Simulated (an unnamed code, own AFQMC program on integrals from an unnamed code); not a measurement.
# Ge₂H₄ (singlet): AFQMC on the coupled-cluster ladder at twist about Ge1–Ge2 = 76.9°, 6-31G, part 2 of 2

unnamed code, Gaussian basis, and an in-house AFQMC program on its integrals; all values are calculated; 6-31G, frozen cores. The steps go on from the part before.

### 9 Phaseless AFQMC, single-determinant trial on RHF

It reads the integrals that the CCSD(T) run on this determinant wrote.

Launch:

```
$ afqmc ham --method phaseless --trial hf --walkers 120 --populations 1 --least-time 40 --time-step 0.005 --steps-per-block 20 --equilibration-blocks 160 --max-blocks 600 --target-error 0.00252 --factor-cut 1e-05 --seed 1390 --taylor-order 6
```

Log:

```text
orbitals 38  electrons 6 6  factors 340 of 628
reference energy -4152.25295678 Eh
CCSD correlation -0.16295149 Eh in 11 cycles, weight of the determinant in the CISD state 0.7588
energy of the start -4152.252957 Eh
 block  time / (1/Eh)  mean weight  energy / Eh
     1     0.100  1.0006  -4152.274558
     2     0.200  1.0002  -4152.290533
     3     0.300  1.0014  -4152.301604
     4     0.400  1.0009  -4152.311004
     5     0.500  1.0011  -4152.322181
     6     0.600  0.9995  -4152.333748
     7     0.700  1.0014  -4152.340629
     8     0.800  1.0000  -4152.345078
     9     0.900  0.9989  -4152.351328
    10     1.000  1.0016  -4152.354882
    15     1.500  0.9999  -4152.373503
    29     2.900  1.0000  -4152.402030
    43     4.300  1.0009  -4152.403235
    57     5.700  0.9998  -4152.398365
    71     7.100  0.9986  -4152.387654
    85     8.500  1.0003  -4152.406593
    99     9.900  0.9999  -4152.399175
   113    11.300  1.0002  -4152.402807
   127    12.700  0.9989  -4152.418282
   141    14.100  0.9998  -4152.412212
   155    15.500  0.9994  -4152.410288
   169    16.900  0.9995  -4152.407351
   183    18.300  0.9995  -4152.410328
   197    19.700  1.0011  -4152.438361
   211    21.100  1.0002  -4152.399716
   225    22.500  1.0016  -4152.437854
   239    23.900  1.0009  -4152.383792
   253    25.300  1.0001  -4152.397313
   267    26.700  1.0003  -4152.395606
   281    28.100  1.0004  -4152.436507
   295    29.500  0.9988  -4152.395503
   309    30.900  0.9999  -4152.395008
   323    32.300  0.9993  -4152.401693
   337    33.700  1.0005  -4152.430421
   351    35.100  0.9992  -4152.397016
   365    36.500  1.0002  -4152.401660
   379    37.900  0.9995  -4152.397891
   393    39.300  1.0014  -4152.402951
   407    40.700  1.0004  -4152.445359
   421    42.100  1.0002  -4152.412324
   435    43.500  1.0001  -4152.418353
   449    44.900  0.9996  -4152.410226
   463    46.300  1.0010  -4152.401910
   477    47.700  1.0009  -4152.413036
   491    49.100  1.0002  -4152.409152
   505    50.500  0.9995  -4152.407767
   519    51.900  1.0007  -4152.403730
   533    53.300  1.0002  -4152.408819
   547    54.700  0.9992  -4152.414248
blocks merged  error / Eh  count
     1  0.000758  400
     2  0.001019  200
     4  0.001362  100
     8  0.001749  50
    16  0.002124  25
    32  0.002388  12
energy -4152.410864 +/- 0.002124 Eh
```

Hardware: 1 thread of Intel Xeon Platinum 8488C (Sapphire Rapids), shared host.

Energy -112992.8559 ± 0.0578 eV. Caveats: constraint bias not in the error.

### 10 UHF

in.yaml

```yaml
crystal:
  periodic: [false, false, false]
  atoms:
    - {symbol: Ge, position_ang: [-0.054321, -0.007289, 1.132175]}
    - {symbol: Ge, position_ang: [0.042755, -0.007289, -1.132671]}
    - {symbol: H, position_ang: [0.469798, -1.264744, 1.848948]}
    - {symbol: H, position_ang: [0.469798, 1.250166, 1.848948]}
    - {symbol: H, position_ang: [-1.276672, 0.247613, -1.883532]}
    - {symbol: H, position_ang: [1.170543, 0.817621, -1.778640]}
basis:
  gaussian: {orbitals: 6-31G}
magnetization: {spin_polarized: true, initial_magnetization: 0}
hamiltonian: {xc: hf}
output: {orbitals: {seedname: orbitals}}
```

Launch:

```
$ dft run in.yaml --threads 1 --pin off --events-out ev --progress --plain --max-ram 1382MiB
```

Log:

```text
Functional definition: HF
  name "HF"
  cite "Fock, Z. Phys. 61, 126 (1930) doi:10.1007/BF01340294"
  parent pbe
  exchange = exact_x
  correlation = 0
628 factors; integrals over basis functions are off by at most 4.2e-4 eV
mean field evaluation 1: about -112987.9930 eV, gradient 6.9e0 eV
mean field evaluation 2: about -112988.0431 eV, gradient 7.0e0 eV
mean field evaluation 4: about -112988.5520 eV, gradient 1.2e0 eV
mean field evaluation 8: about -112988.5590 eV, gradient 5.5e-4 eV
mean field evaluation 16: about -112989.8009 eV, gradient 3.9e-3 eV
mean field evaluation 32: about -112987.9929 eV, gradient 6.9e0 eV
mean field evaluation 64: about -112988.5581 eV, gradient 2.8e-1 eV
mean field -112989.80093557 eV, -4152.2985971442 hartree, gradient 2.1e-5 eV, S^2 0.967273; 4 other end points of the search recorded, 0 dependent functions left out
reference -112989.80093557 eV, -4152.2985971442 hartree; 34, 34 occupied and 32, 32 virtual orbitals, 628 factors
Total energy: -112989.80093557 eV, -4152.2985971442 hartree
```

Wall time 3 s (1 thread of Intel Xeon Platinum 8488C (Sapphire Rapids), shared host).

From the report: ⟨S²⟩ of the determinant 0.967 (pure singlet: 0.00). The determinant is far from a pure spin state, so its energy mixes those of several spin states (harmless only where they are near-degenerate, as at dissociation).

### 11 CCSD(T) on UHF

in.yaml, as its differences from that of step 10:

```diff
@@ -12,3 +12,2 @@
 magnetization: {spin_polarized: true, initial_magnetization: 0}
-hamiltonian: {xc: hf}
-output: {orbitals: {seedname: orbitals}}
+correlation: {method: ccsd_t, electrons: outside_noble_gas, hamiltonian_folder: ham}
```

Same command.

Log (excerpt; [...] marks lines left out):

```text
Functional definition: HF
  name "HF"
  cite "Fock, Z. Phys. 61, 126 (1930) doi:10.1007/BF01340294"
  parent pbe
[...]
628 factors; integrals over basis functions are off by at most 4.2e-4 eV
[...]
mean field -112989.80093557 eV, -4152.2985971442 hartree, gradient 2.7e-6 eV, S^2 0.967273; 11 other end points of the search recorded, 0 dependent functions left out
determinant -112989.80093557 eV, -4152.2985971442 hartree, with singles and doubles -112993.04424291 eV, -4152.4177864908 hartree
determinant -112987.79275983 eV, -4152.2247980473 hartree, with singles and doubles -112992.52983799 eV, -4152.3988824588 hartree
determinant -112989.80093557 eV, -4152.2985971442 hartree, with singles and doubles -112993.05826584 eV, -4152.4183018240 hartree
determinant -112987.79275983 eV, -4152.2247980473 hartree, with singles and doubles -112992.52477756 eV, -4152.3986964911 hartree
determinant -112989.80093557 eV, -4152.2985971442 hartree, with singles and doubles -112993.07018678 eV, -4152.4187399104 hartree
determinant -112987.79275983 eV, -4152.2247980473 hartree, with singles and doubles -112992.55290484 eV, -4152.3997301498 hartree
determinant -112988.55899806 eV, -4152.2529567827 hartree, with singles and doubles -112992.99195479 eV, -4152.4158649380 hartree
determinant -112986.53376674 eV, -4152.1785309044 hartree, with singles and doubles -112992.79806019 eV, -4152.4087394427 hartree
28 core orbitals not correlated: weight in the atoms' cores, before any rotation towards them, 0.998 or more for the frozen orbitals, at most 0.001 for the correlated occupied ones
reference -112989.80093557 eV, -4152.2985971442 hartree; 6, 6 occupied and 32, 32 virtual orbitals, 628 factors
second order -2.39157126 eV of doubles, -0.00000000 eV of singles
cycle   1  -3.26925237 eV  change   -1.2e-6 eV  update   3.6e-6
perturbative correction -0.06717310 eV, -0.0024685661 hartree
Total energy: -112993.13736104 eV, -4152.4212085190 hartree
```

Wall time 14 s (1 thread of Intel Xeon Platinum 8488C (Sapphire Rapids), shared host).

From the report: ⟨S²⟩ of the determinant 0.967 (pure singlet: 0.00); correlation -3.3364 eV; T1 0.025; largest double amplitude 0.11. The determinant is far from a pure spin state, so its energy mixes those of several spin states (harmless only where they are near-degenerate, as at dissociation).

This run also writes the integrals to the folder ham.

### 12 Phaseless AFQMC, CISD trial on UHF

It reads the integrals that the CCSD(T) run on this determinant wrote.

Launch:

```
$ afqmc ham --method phaseless --trial cisd --walkers 60 --populations 1 --least-time 40 --time-step 0.005 --steps-per-block 50 --equilibration-blocks 40 --max-blocks 300 --target-error 0.00084 --factor-cut 1e-05 --start spin_pure --seed 1960 --release-times 0.24,0.51,0.99,1.62,2.4 --release-step 0.03 --release-every 4 --taylor-order 6
```

Log:

```text
orbitals 38  electrons 6 6  factors 341 of 628
reference energy -4152.29859714 Eh
CCSD correlation -0.12014283 Eh in 16 cycles, weight of the determinant in the CISD state 0.8847
energy of the start -4152.402295 Eh
 block  time / (1/Eh)  mean weight  energy / Eh
     1     0.250  1.0004  -4152.407255
     2     0.500  0.9984  -4152.410642
     3     0.750  0.9998  -4152.413395
     4     1.000  1.0006  -4152.415767
     5     1.250  0.9999  -4152.418507
     6     1.500  0.9993  -4152.417025
     7     1.750  0.9990  -4152.418347
     8     2.000  0.9990  -4152.420734
     9     2.250  1.0020  -4152.421170
    10     2.500  0.9994  -4152.420433
    11     2.750  0.9998  -4152.418815
    16     4.000  1.0011  -4152.422256
    21     5.250  0.9990  -4152.425600
    26     6.500  0.9981  -4152.421334
    31     7.750  0.9999  -4152.427117
    36     9.000  0.9986  -4152.420626
    41    10.250  0.9997  -4152.424914
    46    11.500  1.0015  -4152.421775
    51    12.750  0.9982  -4152.423249
    56    14.000  1.0003  -4152.427230
    61    15.250  0.9998  -4152.424410
    66    16.500  1.0005  -4152.420481
    71    17.750  0.9995  -4152.423179
    76    19.000  0.9992  -4152.427375
    81    20.250  0.9997  -4152.423860
    86    21.500  1.0007  -4152.423150
    91    22.750  1.0010  -4152.423950
    96    24.000  1.0014  -4152.422463
   101    25.250  0.9994  -4152.423118
   106    26.500  1.0006  -4152.421959
   111    27.750  0.9985  -4152.421354
   116    29.000  0.9999  -4152.418718
   121    30.250  0.9996  -4152.421723
   126    31.500  1.0004  -4152.425816
   131    32.750  1.0008  -4152.421865
   136    34.000  1.0008  -4152.423678
   141    35.250  1.0001  -4152.425703
   146    36.500  1.0002  -4152.423303
   151    37.750  1.0008  -4152.423672
   156    39.000  0.9974  -4152.425009
   161    40.250  0.9990  -4152.423292
   166    41.500  0.9994  -4152.424127
   171    42.750  0.9998  -4152.421361
   176    44.000  0.9989  -4152.422052
   181    45.250  1.0007  -4152.424431
   186    46.500  0.9989  -4152.421755
   191    47.750  0.9992  -4152.424679
   196    49.000  0.9996  -4152.423555
blocks merged  error / Eh  count
     1  0.000194  160
     2  0.000247  80
     4  0.000305  40
     8  0.000353  20
    16  0.000377  10
released: time / (1/Eh)  energy / Eh  error  mean overlap
  0.24  -4152.423343  0.000361  0.9965
  0.51  -4152.423582  0.000313  0.9986
  0.99  -4152.424409  0.000343  0.9900
  1.62  -4152.424636  0.000375  0.9802
  2.40  -4152.424601  0.000555  0.9783
energy -4152.423163 +/- 0.000353 Eh
```

Energy -112993.1905 ± 0.0096 eV. Caveats: constraint bias not in the error.

### 13 AFQMC on the ladder

On the RHF determinant, counted from CCSD(T) (a yardstick, not exact):

| level | energy (eV) | from CCSD(T) (kJ/mol) | statistical error (kJ/mol) |
| --- | --- | --- | --- |
| HF | -112988.5590 | +446.0 |  |
| MP2 | -112991.7353 | +139.5 |  |
| CCSD | -112992.9931 | +18.2 |  |
| CCSD(T) | -112993.1814 | 0.0 |  |
| Phaseless AFQMC, single-determinant trial, step 0.005, 120 walkers | -112992.8559 | +31.4 | 5.6 |

On the UHF determinant, counted from CCSD(T) (a yardstick, not exact):

| level | energy (eV) | from CCSD(T) (kJ/mol) | statistical error (kJ/mol) |
| --- | --- | --- | --- |
| HF | -112989.8009 | +321.9 |  |
| MP2 | -112992.1925 | +91.2 |  |
| CCSD | -112993.0702 | +6.5 |  |
| CCSD(T) | -112993.1374 | 0.0 |  |
| Phaseless AFQMC, CISD trial, step 0.005, 60 walkers | -112993.1905 | -5.1 | 0.9 |

The functionals' totals stand on their own zeros and serve differences with other points: PBE -113062.360 eV; r2SCAN -113078.899 eV; PBE0 -113065.747 eV; B3LYP -113082.612 eV; wB97M-V -113073.252 eV; B2PLYP -113056.408 eV.

### 14 Summary of results

This closing draws on all 2 parts.

```
                                                     quantity               value
Phaseless AFQMC, single-determinant trial on RHF from CCSD(T)  +31.4 ± 5.6 kJ/mol
              Phaseless AFQMC, CISD trial on UHF from CCSD(T)   -5.1 ± 0.9 kJ/mol
```

On UHF the phaseless walk with the CISD trial lies -5.1 kJ/mol from CCSD(T), 6 times its error bar. Error bars are statistical and leave out the constraint, the time step and what remains of the start.
